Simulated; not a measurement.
**HfTeS: from a guess to a relaxed structure**

The task: take a trial cell of HfTeS to zero force and stress.

Program: an electronic-structure code. Level of theory: DFT PBE, scalar-relativistic, plane waves, PAW. These are calculated values, not measurements.

## 1. The system as given

Symmetry: P-6m2, No. 187, hexagonal system. The conventional cell has a = 4.604 Å, b = 4.604 Å, c = 4.468 Å, α = 90.00°, β = 90.00°, γ = 120.00°. Hf (site symmetry -6m2) has 6 Te at 3.47 Å and 6 S at 3.47 Å in its first shell of neighbours. Te (site symmetry -6m2) is surrounded by 3 S at 2.66 Å and 6 Hf at 3.47 Å. S (site symmetry -6m2) is surrounded by 3 Te at 2.66 Å and 6 Hf at 3.47 Å.

Coordinates:

```xyz
3
Lattice="4.6041 0.0000 0.0000 -2.3021 3.9873 0.0000 0.0000 0.0000 4.4684" Properties=species:S:1:pos:R:3 pbc="T T T"
Hf    0.0000    0.0000    0.0000
Te    0.0000    2.6582    2.2342
S     2.3021    1.3291    2.2342
```

Recipe of the guess: species swapped into a database cell of DyCuSi (P-6m2, No. 187), with Hf on the Dy sites, S on the Si sites and Te on the Cu sites. Its size is a rough estimate.

## 2. A first look at the guess

File input.yaml:

```yaml
crystal:
  lattice:
    - [4.60413073, 0.0, 0.0]
    - [-2.30206536, 3.98729417, 0.0]
    - [0.0, 0.0, 4.46842584]
  atoms:
    - { symbol: Hf, position: [0.0, 0.0, 0.0] }
    - { symbol: Te, position: [0.33333333, 0.66666667, 0.5] }
    - { symbol: S, position: [0.66666667, 0.33333333, 0.5] }
basis:
  ecutwfc: 420
kpoints:
  mp_grid: { grid: [6, 6, 4] }
hamiltonian:
  xc: pbe
scf:
  occupations: { method: gaussian, width: 0.1 }
  lower_state_search: "off"
output:
  forces: true
  stress: true
  eigenvalues: true
```

Started as:

```console
dft run input.yaml --threads 1 --pin off --max-ram 2560MiB --backend cpu --events-out ev --progress --plain --runs-dir out
```

The log of the run, cut to the lines that bear on the results:

```text
[...]
SCF converged after 8 iterations
Free energy (F): -23600.761101 eV
[...]
E sigma→0 (E₀):  -23600.749216 eV
Entropy (-TS):   -0.023770 eV (-7.923 meV/atom)
Fermi energy:    11.260536 eV
[...]
--- Forces (eV/Å), atoms counted from 1 ---
  atom   1  Hf    -0.00000000     0.00000000     0.00000000
  atom   2  Te     0.00000000    -0.00000000    -0.00000000
  atom   3  S     -0.00000000     0.00000000     0.00000000
[...]
--- Stress (GPa, compression-positive) ---
        0.905884      -0.000000      -0.000000
       -0.000000       0.905884      -0.000000
       -0.000000      -0.000000     -16.990874
  P = ⅓ Tr σ = -5.0597 GPa (-50.597 kbar)
--- Band table (eV; the first three rows and the last of 21) ---
[...]
```

Run time: 9.8 s. Hardware: 1 thread of Intel Xeon at 2.50GHz (Skylake/Cascade Lake), shared host; peak memory 0.36 GiB.

Read-out: pressure -5.1 GPa, largest force 0.00 eV/Å, gap on this mesh none (metal). A guess like this is first relaxed loosely on the coarse mesh.

## 3. Coarse relaxation

Edit input.yaml of step 2 so:

```diff
@@ -22 +22,6 @@
   eigenvalues: true
+relax:
+  adjacent_minimum: "off"
+  f_tol: 0.04
+  max_steps: 70
+  cell: { stress_tol: 0.4 }
```

Started as:

```console
dft run input.yaml --threads 1 --pin off --max-ram 2560MiB --backend cpu --events-out ev --progress --plain --runs-dir out
```

The log of the run:

```text
Warning: RAYON_NUM_THREADS=1 ignored (pool sized by the plan → 1); use --threads N
Engine: dft, x86_64-unknown-linux-gnu
Pseudopotentials: kind: paw
Pseudopotential: Hf, paw, valence charge 26, recommended cutoff 420 eV (normal), Hf.paw
Pseudopotential: Te, paw, valence charge 16, recommended cutoff 420 eV (normal), Te.paw
Pseudopotential: S, paw, valence charge 6, recommended cutoff 420 eV (normal), S.paw
Functional definition: PBE
  parameter kappa = 0.804
  parameter beta = 0.06672455060314922
  exchange = pbe_x(kappa = kappa, mu = beta*pi^2/3)
  correlation = pbe_c(beta = beta)
Crystal: 3 atoms, lattice volume = 82.031 Å³
Basis set: ecut = 420 eV, 1629 PW (Γ), exchange–correlation on 64×64×60 points (8 copies of the dense FFT grid, shifted against one another)
Bands: 29, of which v1, the nominal top of the filled ones, is band 24 counted from 1 (23 counted from 0)
Symmetry: 12 space group operations
Space group: P-6m2 (ITA 187), of the structure as read, at distance tolerance 4.3e-5 Å
k-points: 21 of 144 (time reversal used)
Non-local potential: Hf, projectors of the file, l = 0: 3, l = 1: 2, l = 2: 2, l = 3: 3
Non-local potential: Te, projectors of the file, l = 0: 2, l = 1: 2, l = 2: 2, l = 3: 2
Non-local potential: S, projectors of the file, l = 0: 2, l = 1: 2, l = 2: 2
PAW form: soft (Blöchl's): semilocal exchange-correlation on the pseudo side does not see the compensation charge
PAW one-centre angular grid: Hf, 590 points (default); XC on 64 Gauss nodes
PAW one-centre angular grid: Te, 590 points (default); XC on 64 Gauss nodes
PAW one-centre angular grid: S, 110 points (default); XC on 64 Gauss nodes
Initial density: superposition of atomic densities (neutral atoms: chi_scale 0, normalization atom), corrected by the library's trained network
Initial wavefunctions: pseudopotential atomic-orbital guess
Functional: x = pbe(κ = 0.804, μ = 0.2195149727645171), c = pbe(β = 0.06672455060314922)
SCF iter   1: F=—  HF=-23600.773066 eV  |F-HF|=—  |Δ(HF+E_count)|=         —  Δρ=6.46e-3  dr2=6.98e-2  ethr=1.77e-3  ⟨swp⟩=5.8  Hψ=2384  notcnv=0
preconditioner: auto → Kerker (q_TF=auto, 2.495 Å⁻¹)  [metal: Δε(μ)=0.022 eV  Ē_g=10.640 eV  σ=0.100 eV  W_gap=0.12  n_scr=20 (ndim 8)  ℏωp=22.5 eV  f_vac=0.000  D(μ)=4.69/eV (n_scr^D=46)]
SCF iter   2: F=—  HF=-23600.762766 eV  |F-HF|=—  |Δ(HF+E_count)|=   1.03e-2  Δρ=3.18e-3  dr2=1.05e-2  ethr=1.45e-4  ⟨swp⟩=1.2  Hψ=782  notcnv=0
SCF iter   3: F=—  HF=-23600.761536 eV  |F-HF|=—  |Δ(HF+E_count)|=   1.23e-3  Δρ=1.18e-3  dr2=1.91e-3  ethr=2.18e-5  ⟨swp⟩=2.0  Hψ=885  notcnv=0
SCF iter   4: F=—  HF=-23600.761183 eV  |F-HF|=—  |Δ(HF+E_count)|=   3.52e-4  Δρ=6.02e-4  dr2=4.78e-4  ethr=3.99e-6  ⟨swp⟩=2.0  Hψ=1112  notcnv=0
SCF iter   5: F=—  HF=-23600.761087 eV  |F-HF|=—  |Δ(HF+E_count)|=   9.59e-5  Δρ=2.08e-4  dr2=6.98e-5  ethr=9.96e-7  ⟨swp⟩=2.0  Hψ=889  notcnv=0
SCF iter   6: F=—  HF=-23600.761101 eV  |F-HF|=—  |Δ(HF+E_count)|=   1.37e-5  Δρ=7.27e-5  dr2=6.35e-6  ethr=1.45e-7  ⟨swp⟩=2.5  Hψ=938  notcnv=0
SCF iter   7: F=—  HF=-23600.761101 eV  |F-HF|=—  |Δ(HF+E_count)|=   3.86e-8  Δρ=1.40e-5  dr2=2.91e-7  ethr=1.32e-8  ⟨swp⟩=2.1  Hψ=1106  notcnv=0
SCF iter   8: F=-23600.761101 eV  HF=-23600.761101 eV  |F-HF|=2.17e-8  |Δ(HF+E_count)|=   1.24e-7  Δρ=7.32e-6  dr2=5.50e-8  ethr=2.08e-10  ⟨swp⟩=6.9  Hψ=2722  notcnv=0
SCF 1 converged in 8 iterations: F = -23600.761101 eV  dr2 = 5.50e-8
relax step   1: F+E_penalty+E_count = -23600.76110125 eV  Δ(F+E_penalty+E_count) = +0.000e0 eV  max|allowed force component| = 5.860e-17 eV/Å  Δτ_max = 0.0000 Å  P = -5.060 GPa  Ω = 82.031 Å³  (8 SCF iters, dr2 threshold 1.00e-7 eV, accepted)
Crystal: 3 atoms, lattice volume = 78.728 Å³
Basis set: ecut = 420 eV, 1533 PW (Γ), exchange–correlation on 64×64×60 points (8 copies of the dense FFT grid, shifted against one another)
Initial density: handed on by an earlier stage of this run
Initial wavefunctions: those handed on with the density
iter 1 solved again at ethr=3.62e-5 eV; its pass at ethr=3.10e-3 eV (dr2=1.74e-2 eV) is discarded
SCF iter   1: F=—  HF=-23601.222101 eV  |F-HF|=—  |Δ(HF+E_count)|=         —  Δρ=3.65e-3  dr2=1.73e-2  ethr=3.62e-5  ⟨swp⟩=2.0  Hψ=3467  notcnv=0
preconditioner: auto → Kerker (q_TF=auto, 2.512 Å⁻¹)  [metal: Δε(μ)=0.058 eV  Ē_g=10.777 eV  σ=0.100 eV  W_gap=0.32  n_scr=20 (ndim 8)  ℏωp=22.9 eV  f_vac=0.000  D(μ)=3.28/eV (n_scr^D=26)]
SCF iter   2: F=—  HF=-23601.219242 eV  |F-HF|=—  |Δ(HF+E_count)|=   2.86e-3  Δρ=1.91e-3  dr2=4.75e-3  ethr=3.61e-5  ⟨swp⟩=1.9  Hψ=647  notcnv=0
SCF iter   3: F=—  HF=-23601.218404 eV  |F-HF|=—  |Δ(HF+E_count)|=   8.38e-4  Δρ=6.58e-4  dr2=8.43e-4  ethr=9.89e-6  ⟨swp⟩=2.0  Hψ=920  notcnv=0
SCF iter   4: F=—  HF=-23601.218202 eV  |F-HF|=—  |Δ(HF+E_count)|=   2.02e-4  Δρ=4.21e-4  dr2=2.73e-4  ethr=1.76e-6  ⟨swp⟩=2.0  Hψ=1119  notcnv=0
SCF iter   5: F=—  HF=-23601.218161 eV  |F-HF|=—  |Δ(HF+E_count)|=   4.04e-5  Δρ=1.92e-4  dr2=3.94e-5  ethr=5.68e-7  ⟨swp⟩=2.0  Hψ=979  notcnv=0
SCF iter   6: F=—  HF=-23601.218165 eV  |F-HF|=—  |Δ(HF+E_count)|=   3.55e-6  Δρ=6.03e-5  dr2=3.38e-6  ethr=8.20e-8  ⟨swp⟩=2.2  Hψ=1112  notcnv=0
SCF iter   7: F=—  HF=-23601.218166 eV  |F-HF|=—  |Δ(HF+E_count)|=   5.56e-7  Δρ=1.48e-5  dr2=2.48e-7  ethr=6.25e-10  ⟨swp⟩=4.9  Hψ=3103  notcnv=0
SCF iter   8: F=-23601.218166 eV  HF=-23601.218166 eV  |F-HF|=4.29e-8  |Δ(HF+E_count)|=   8.46e-8  Δρ=7.33e-6  dr2=7.78e-8  ethr=5.17e-10  ⟨swp⟩=5.5  Hψ=2505  notcnv=0
SCF 2 converged in 8 iterations: F = -23601.218166 eV  dr2 = 7.78e-8
relax step   2: F+E_penalty+E_count = -23601.21816562 eV  Δ(F+E_penalty+E_count) = -4.571e-1 eV  max|allowed force component| = 3.971e-17 eV/Å  Δτ_max = 0.0000 Å  P = -5.084 GPa  Ω = 78.728 Å³  energy of the carried Pulay correction = +4.281e-4 eV  (8 SCF iters, dr2 threshold 3.00e-7 eV, accepted)
Crystal: 3 atoms, lattice volume = 75.292 Å³
Basis set: ecut = 420 eV, 1483 PW (Γ), exchange–correlation on 64×64×60 points (8 copies of the dense FFT grid, shifted against one another)
iter 1 solved again at ethr=8.65e-5 eV; its pass at ethr=3.10e-3 eV (dr2=4.15e-2 eV) is discarded
SCF iter   1: F=—  HF=-23601.701910 eV  |F-HF|=—  |Δ(HF+E_count)|=         —  Δρ=5.60e-3  dr2=4.19e-2  ethr=8.65e-5  ⟨swp⟩=2.0  Hψ=3577  notcnv=0
preconditioner: auto → Resta (q_TF=auto, 2.531 Å⁻¹)  ε∞=5.6  [insulator: Δε(μ)=0.102 eV  Ē_g=10.871 eV  σ=0.100 eV  W_gap=0.53  n_scr=20 (ndim 8)  ℏωp=23.4 eV  f_vac=0.000  D(μ)=2.80/eV (n_scr^D=20)  ε∞_Penn≈5.6]
SCF iter   2: F=—  HF=-23601.694497 eV  |F-HF|=—  |Δ(HF+E_count)|=   7.41e-3  Δρ=2.64e-3  dr2=9.36e-3  ethr=8.65e-5  ⟨swp⟩=1.9  Hψ=799  notcnv=0
SCF iter   3: F=—  HF=-23601.692862 eV  |F-HF|=—  |Δ(HF+E_count)|=   1.63e-3  Δρ=4.09e-4  dr2=1.55e-4  ethr=1.95e-5  ⟨swp⟩=2.6  Hψ=1108  notcnv=0
SCF iter   4: F=—  HF=-23601.692839 eV  |F-HF|=—  |Δ(HF+E_count)|=   2.30e-5  Δρ=3.09e-4  dr2=6.99e-5  ethr=3.23e-7  ⟨swp⟩=2.6  Hψ=1145  notcnv=0
SCF iter   5: F=—  HF=-23601.692826 eV  |F-HF|=—  |Δ(HF+E_count)|=   1.29e-5  Δρ=1.29e-4  dr2=1.26e-5  ethr=1.46e-7  ⟨swp⟩=2.1  Hψ=1043  notcnv=0
SCF iter   6: F=—  HF=-23601.692826 eV  |F-HF|=—  |Δ(HF+E_count)|=   2.08e-7  Δρ=4.08e-5  dr2=1.61e-6  ethr=2.63e-8  ⟨swp⟩=2.2  Hψ=1061  notcnv=0
SCF iter   7: F=-23601.692826 eV  HF=-23601.692826 eV  |F-HF|=2.48e-8  |Δ(HF+E_count)|=   8.20e-8  Δρ=9.49e-6  dr2=6.96e-8  ethr=6.25e-10  ⟨swp⟩=7.8  Hψ=3498  notcnv=0
SCF 3 converged in 7 iterations: F = -23601.692826 eV  dr2 = 6.96e-8
relax step   3: F+E_penalty+E_count = -23601.69282614 eV  Δ(F+E_penalty+E_count) = -4.747e-1 eV  max|allowed force component| = 3.932e-17 eV/Å  Δτ_max = 0.0000 Å  P = -4.675 GPa  Ω = 75.292 Å³  energy of the carried Pulay correction = +8.978e-4 eV  (7 SCF iters, dr2 threshold 3.00e-7 eV, accepted)
[... 13 lines left out ...]
relax step   4: F+E_penalty+E_count = -23602.17151505 eV  Δ(F+E_penalty+E_count) = -4.787e-1 eV  max|allowed force component| = 4.472e-17 eV/Å  Δτ_max = 0.0000 Å  P = -4.194 GPa  Ω = 72.140 Å³  energy of the carried Pulay correction = +1.345e-3 eV  (8 SCF iters, dr2 threshold 3.00e-7 eV, accepted)
[... 14 lines left out ...]
relax step   5: F+E_penalty+E_count = -23602.59739263 eV  Δ(F+E_penalty+E_count) = -4.259e-1 eV  max|allowed force component| = 1.351e-16 eV/Å  Δτ_max = 0.0000 Å  P = -2.968 GPa  Ω = 68.923 Å³  energy of the carried Pulay correction = +1.825e-3 eV  (8 SCF iters, dr2 threshold 3.00e-7 eV, accepted)
[... 13 lines left out ...]
relax step   6: F+E_penalty+E_count = -23602.89990250 eV  Δ(F+E_penalty+E_count) = -3.025e-1 eV  max|allowed force component| = 1.804e-16 eV/Å  Δτ_max = 0.0000 Å  P = -0.593 GPa  Ω = 65.560 Å³  energy of the carried Pulay correction = +2.354e-3 eV  (8 SCF iters, dr2 threshold 3.00e-7 eV, accepted)
[... 13 lines left out ...]
relax step   7: F+E_penalty+E_count = -23603.08282185 eV  Δ(F+E_penalty+E_count) = -1.829e-1 eV  max|allowed force component| = 1.052e-16 eV/Å  Δτ_max = 0.0000 Å  P = +1.133 GPa  Ω = 63.707 Å³  energy of the carried Pulay correction = +2.635e-3 eV  (8 SCF iters, dr2 threshold 3.00e-7 eV, accepted)
[... 12 lines left out ...]
relax step   8: F+E_penalty+E_count = -23603.08348855 eV  Δ(F+E_penalty+E_count) = -6.667e-4 eV  max|allowed force component| = 1.931e-16 eV/Å  Δτ_max = 0.0000 Å  P = -0.834 GPa  Ω = 65.188 Å³  energy of the carried Pulay correction = +2.371e-3 eV  (7 SCF iters, dr2 threshold 3.00e-7 eV, accepted)
[... 11 lines left out ...]
relax step   9: F+E_penalty+E_count = -23603.08599910 eV  Δ(F+E_penalty+E_count) = -2.511e-3 eV  max|allowed force component| = 7.748e-17 eV/Å  Δτ_max = 0.0000 Å  P = +0.022 GPa  Ω = 64.521 Å³  energy of the carried Pulay correction = +2.490e-3 eV  (6 SCF iters, dr2 threshold 3.00e-7 eV, accepted)
Basis set: ecut = 420 eV, 1265 PW (Γ), exchange–correlation on 72×72×48 points (8 copies of the dense FFT grid, shifted against one another)
Initial wavefunctions: pseudopotential atomic-orbital guess (no wavefunctions were taken with the density)
iter 1 solved again at ethr=1.80e-8 eV; its pass at ethr=3.10e-3 eV (dr2=8.63e-6 eV) is discarded
SCF iter   1: F=—  HF=-23603.085268 eV  |F-HF|=—  |Δ(HF+E_count)|=         —  Δρ=2.07e-4  dr2=1.27e-6  ethr=1.80e-8  ⟨swp⟩=4.0  Hψ=4270  notcnv=0
preconditioner: auto → Resta (q_TF=auto, 2.597 Å⁻¹)  ε∞=6.1  [insulator: Δε(μ)=0.192 eV  Ē_g=11.173 eV  σ=0.100 eV  W_gap=0.55  n_scr=26 (ndim 8)  ℏωp=25.3 eV  f_vac=0.000  D(μ)=3.08/eV (n_scr^D=26)  ε∞_Penn≈6.1]
SCF iter   2: F=—  HF=-23603.085331 eV  |F-HF|=—  |Δ(HF+E_count)|=   6.35e-5  Δρ=1.14e-4  dr2=1.15e-6  ethr=2.64e-9  ⟨swp⟩=2.1  Hψ=1116  notcnv=0
SCF iter   3: F=—  HF=-23603.085345 eV  |F-HF|=—  |Δ(HF+E_count)|=   1.40e-5  Δρ=5.71e-5  dr2=1.77e-7  ethr=2.39e-9  ⟨swp⟩=2.1  Hψ=1033  notcnv=0
SCF iter   4: F=—  HF=-23603.085350 eV  |F-HF|=—  |Δ(HF+E_count)|=   5.16e-6  Δρ=3.43e-6  dr2=3.77e-9  ethr=3.69e-10  ⟨swp⟩=2.0  Hψ=1053  notcnv=0
iter 5 did not close the SCF: its close was put off for the readings that it lacked (scf_convergence_deferred on its scf_iter line)
SCF iter   5: F=-23603.085350 eV  HF=-23603.085350 eV  |F-HF|=2.55e-10  |Δ(HF+E_count)|=   7.68e-9  Δρ=1.22e-6  dr2=8.17e-10  ethr=7.86e-12  ⟨swp⟩=2.0  Hψ=1099  notcnv=0
SCF iter   6: F=-23603.085350 eV  HF=-23603.085350 eV  |F-HF|=5.46e-11  |Δ(HF+E_count)|=  5.60e-10  Δρ=2.87e-7  dr2=3.13e-11  ethr=1.70e-12  ⟨swp⟩=2.9  Hψ=2394  notcnv=0
SCF 10 converged in 6 iterations: F = -23603.085350 eV  dr2 = 3.13e-11
relax step  10: F+E_penalty+E_count = -23603.08535014 eV  Δ(F+E_penalty+E_count) = +6.490e-4 eV  max|allowed force component| = 1.153e-16 eV/Å  Δτ_max = 0.0000 Å  P = +0.014 GPa  Ω = 64.521 Å³  stress off target by 2.51e-1 GPa  SCF on the basis re-selected at this cell (its energy is not comparable with the rows above)  (6 SCF iters)
basis re-selected at this cell: Δ(F+E_penalty+E_count) = +6.490e-4 eV, ΔP = -0.008 GPa vs the last step (what re-selecting the basis moved, of the pressure what is left beyond the Pulay correction that the steps carried, after the strain that the cell walked since its last selection, with what the two solves' SCF thresholds leave and, on support functions, any second-order correction that the steps lacked; it is no measure of the basis error at this ecutwfc). The dense FFT grid was sized anew with the basis: this SCF ran on 36×36×24 points, the steps before it on 32×32×30, so part of this shift can come from that change (see relax.cell in the input reference). This SCF's stress stands 2.51e-1 GPa from its target on what of the cell is left free (relax.cell.stress_tol is 4.00e-1 GPa) and its largest allowed force component is 1.15e-16 eV/Å (relax.f_tol is 4.00e-2 eV/Å): within both
SCF converged after 6 iterations
Free energy (F): -23603.085350 eV
Harris-Foulkes:  -23603.085350 eV  (|F-HF|=5.46e-11)
Internal energy: -23603.069942 eV  (E = F + TS)
E sigma→0 (E₀):  -23603.077646 eV
Entropy (-TS):   -0.015408 eV (-5.136 meV/atom)
Fermi energy:    14.994223 eV
--- Per-component energies (eV) ---
  E_band       = -258.091483
  E_kinetic    = 707.638354
  E_local      = -7156.779749  (includes V_loc(G=0)·N_el)
  E_nonlocal   = -1526.689909
  E_hartree    = 3565.412712
  E_xc         = -520.681175
  E_vxc        = -456.948751  (∫ρ·V_xc dr)
  E_paw        = -12187.506269  (= ΣΔE_a)
  E_vpaw       = 1043.863551  (= ΣTr[D̂ρ^β])
  E_aug_tail   = -0.000193  (compensation charges beyond the density's cutoff)
  E_ewald      = -6484.463712
  E_smearing   = -0.015408  (= −TS)
  E_closure    = 0.000000  (closes the sum)
  Σ components = -23603.085350   (vs F -23603.085350, Δ=0.00e0)
--- Forces (eV/Å), atoms counted from 1 ---
  atom   1  Hf     0.00000000     0.00000000     0.00000000
  atom   2  Te    -0.00000000     0.00000000     0.00000000
  atom   3  S     -0.00000000     0.00000000    -0.00000000
  max |Σ_I F_I| component: 1.54e-16 eV/Å
--- Stress (GPa, compression-positive) ---
        0.145880      -0.000000       0.000000
       -0.000000       0.145880      -0.000000
        0.000000      -0.000000      -0.250767
  P = ⅓ Tr σ = 0.0137 GPa (0.137 kbar)
--- Band table (eV; the first three rows and the last of 21) ---
  k-point 0: bands = ["-48.4827", "-22.8405", "-22.8002", "-22.8002", "-22.7960", "-22.7960", "-17.1310", "-17.1310", "-16.7656", "-0.2255", "1.5062", "1.5198", "1.5362", "1.5362", "1.5497", "1.5497", "1.5973", "4.1201", "8.8393", "8.8393", "12.3698", "12.5797", "12.5797", "13.9441", "16.3608", "17.3392", "17.3392", "17.5020", "17.7088"]
  k-point 1: bands = ["-48.4729", "-22.8065", "-22.8059", "-22.8059", "-22.7991", "-22.7991", "-17.1091", "-17.1091", "-16.9723", "0.4102", "1.5117", "1.5202", "1.5303", "1.5303", "1.5636", "1.5636", "1.5783", "4.7050", "9.5197", "9.5197", "10.1673", "12.1880", "12.1880", "13.9814", "14.6817", "16.2675", "16.2675", "17.8450", "17.8450"]
  k-point 2: bands = ["-48.4632", "-22.8156", "-22.8156", "-22.7980", "-22.7980", "-22.7724", "-17.1720", "-17.0871", "-17.0871", "1.2387", "1.5163", "1.5207", "1.5246", "1.5246", "1.5781", "1.5781", "1.6019", "5.7173", "7.4428", "10.5459", "10.5459", "11.7799", "11.7799", "11.8848", "14.5822", "14.5822", "18.6387", "18.9627", "19.2680"]
  k-point 20: bands = ["-48.4632", "-22.8160", "-22.8152", "-22.7980", "-22.7978", "-22.7720", "-17.1692", "-17.0919", "-17.0896", "1.5156", "1.5189", "1.5194", "1.5199", "1.5544", "1.5773", "1.5775", "2.1930", "3.4787", "8.8845", "9.2206", "9.9467", "12.2208", "12.5701", "13.8390", "16.2883", "16.4795", "16.7025", "17.1517", "18.1454"]
--- Relaxed structure (9 steps of the walk, 9 accepted, 1 SCFs on fresh bases) ---
  F+E_penalty+E_count = -23603.08535014 eV   max|allowed force component| = 1.153e-16 eV/Å   (the final SCF, on the basis selected at the relaxed cell)
  cell:  # Å, volume = 64.5212 Å³
    - [4.850864818960407, -3.0414515687588253e-9, -2.026303464412389e-17]
    - [-2.4254324068462285, 4.200972165064639, 1.0131517311059301e-17]
    - [-1.9665789909486523e-17, -4.840144439171733e-33, 3.166162006488891]
  atoms:
    - { symbol: Hf, position: [-1.3142935843275095e-34, 1.3685475080539981e-34, -1.8632142399892633e-34] }
    - { symbol: Te, position: [0.33333333333333326, 0.6666666666666665, 0.49999999999999994] }
    - { symbol: S, position: [0.6666666666666665, 0.3333333333333332, 0.49999999999999994] }
```

It took 3 min on 1 thread of Intel Xeon at 2.50GHz (Skylake/Cascade Lake), shared host; peak memory 0.43 GiB.

Step by step:

```
step  energy from step 1 (eV/cell)  largest force component (eV/Å)  pressure (GPa)  volume (Å³)
   1                        0.0000                          0.0000           -5.06        82.03
   2                       -0.4571                          0.0000           -5.08        78.73
   3                       -0.9317                          0.0000           -4.68        75.29
   4                       -1.4104                          0.0000           -4.19        72.14
   5                       -1.8363                          0.0000           -2.97        68.92
   6                       -2.1388                          0.0000           -0.59        65.56
   7                       -2.3217                          0.0000            1.13        63.71
   8                       -2.3224                          0.0000           -0.83        65.19
   9                       -2.3249                          0.0000            0.02        64.52
  10                       -2.3242                          0.0000            0.01        64.52
```

Step 1 is the start. Step 10 repeats the geometry before it on a plane-wave basis chosen anew for that cell, so its energy need not be comparable with the rows above.

|  | before | after | change |
| --- | --- | --- | --- |
| a (Å) | 4.604 | 4.851 | +5.4 % |
| b (Å) | 4.604 | 4.851 | +5.4 % |
| c (Å) | 4.468 | 3.166 | -29.1 % |
| volume (Å³/atom) | 27.34 | 21.51 | -21.3 % |
| shortest distance (Å) | 2.658 | 2.801 | +5.4 % |
| space group (0.01 Å) | P-6m2 | P-6m2 | same |

Forces and stress were held to the start's 12 operations: a distortion of lower symmetry was not tested.

[end of part 1 of 2]
